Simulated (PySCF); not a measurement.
# The bond of NaBr, level by level

What are the lowest state that PBE0 finds, the bond length, vibrational wavenumber and bond energy of NaBr, and how much do these hang on the method?

The runs use PySCF 2.14.0; Na def2-TZVPP, Br def2-TZVPP, no relativity.

## Step 1: The job

Settings of the job:

```
atoms                         : Na, Br
charge                        : 0
basis                         : Na def2-TZVPP, Br def2-TZVPP
Hamiltonian                   : no relativity
basis functions               : 80
electrons treated             : 46
masses in u                   : 22.9898, 78.9183
levels                        : PBE0, PBE, r²SCAN, PBEsol, BP86, B97-3, r²SCANh, ωB97X, HF, MP2, SCS-MP2, CCSD, CCSD(T)
grid                          : 80 radial by 434 angular points
occupations                   : held fixed by the projection of orbital angular momentum
dissociation limit            : Na + Br, each in its ground configuration
starting distance in angstrom : 2.690
values of 2S to try           : 0, 2
```

On the command line:

```
$ OMP_NUM_THREADS=1 python dia.py task.json out
```

The runs that follow: First curve: PBE0; Other states along the same grid; PBE (GGA); r²SCAN (meta-GGA); PBEsol (GGA); BP86 (GGA); B97-3 (global hybrid GGA); r²SCANh (hybrid meta-GGA); ωB97X; RHF (mean field); MP2 and coupled cluster.

What does the calculation give? Wanted: for each run, Re; ωe; De; μ.

As calculated:

Lowest PBE0 solution found, without spin–orbit coupling: ¹Σ⁺ (singlet), closed shell. The other levels ran on it alone.

| level | Re (Å) | ωe (cm⁻¹) | De (eV) | μ (D) |
| --- | --- | --- | --- | --- |
| RHF | 2.540 | 292.6 | 2.81 | -9.53 |
| RHF-MP2 | 2.511 | 295.7 | 3.81 | n/a |
| RHF-SCS-MP2 | 2.517 | 294.2 | 3.73 | n/a |
| RHF-CCSD | 2.514 | 295.1 | 3.64 | n/a |
| RHF-CCSD(T) | 2.514 | 294.7 | 3.70 | n/a |
| PBE | 2.517 | 290.5 | 3.71 | -8.53 |
| PBEsol | 2.502 | 293.5 | 3.86 | -8.56 |
| BP86 | 2.526 | 285.9 | 3.74 | -8.78 |
| r²SCAN | 2.515 | 295.2 | 3.87 | -9.01 |
| r²SCANh | 2.512 | 296.5 | 3.85 | -9.05 |
| PBE0 | 2.507 | 296.8 | 3.71 | -8.87 |
| B97-3 | 2.516 | 294.9 | 3.81 | -9.05 |
| ωB97X | 2.521 | 291.2 | 3.98 | -9.29 |
| measured | 2.502038 | 302.1 | n/a | n/a |

De is counted to Na + Br in their ground configurations. A positive dipole means Na(−)Br(+).

Measured values: Huber and Herzberg, Constants of Diatomic Molecules, 1979.

Differences from the measured constants:

| level | Re (mÅ) | ωe (%) |
| --- | --- | --- |
| RHF | +38 | -3.1 |
| RHF-MP2 | +9 | -2.1 |
| RHF-SCS-MP2 | +15 | -2.6 |
| RHF-CCSD | +12 | -2.3 |
| RHF-CCSD(T) | +12 | -2.4 |
| PBE | +15 | -3.8 |
| PBEsol | 0 | -2.8 |
| BP86 | +24 | -5.3 |
| r²SCAN | +13 | -2.3 |
| r²SCANh | +10 | -1.9 |
| PBE0 | +5 | -1.7 |
| B97-3 | +14 | -2.4 |
| ωB97X | +19 | -3.6 |

What this shows: Against the measured constants, the bond length is nearest at PBEsol (0 mÅ) and farthest at RHF (+38 mÅ); the wavenumber is nearest at PBE0 (-1.7 %) and farthest at BP86 (-5.3 %). Among the levels with a De in the table, it runs from 2.81 eV (RHF) to 3.98 eV (ωB97X).

Correlated steps freeze 10 core orbitals.

**Sources of the measured values.**

From Huber and Herzberg, Constants of Diatomic Molecules, 1979, for the gas: bond length Re 2.50204 Å; harmonic wavenumber ωe 302.1 cm⁻¹.
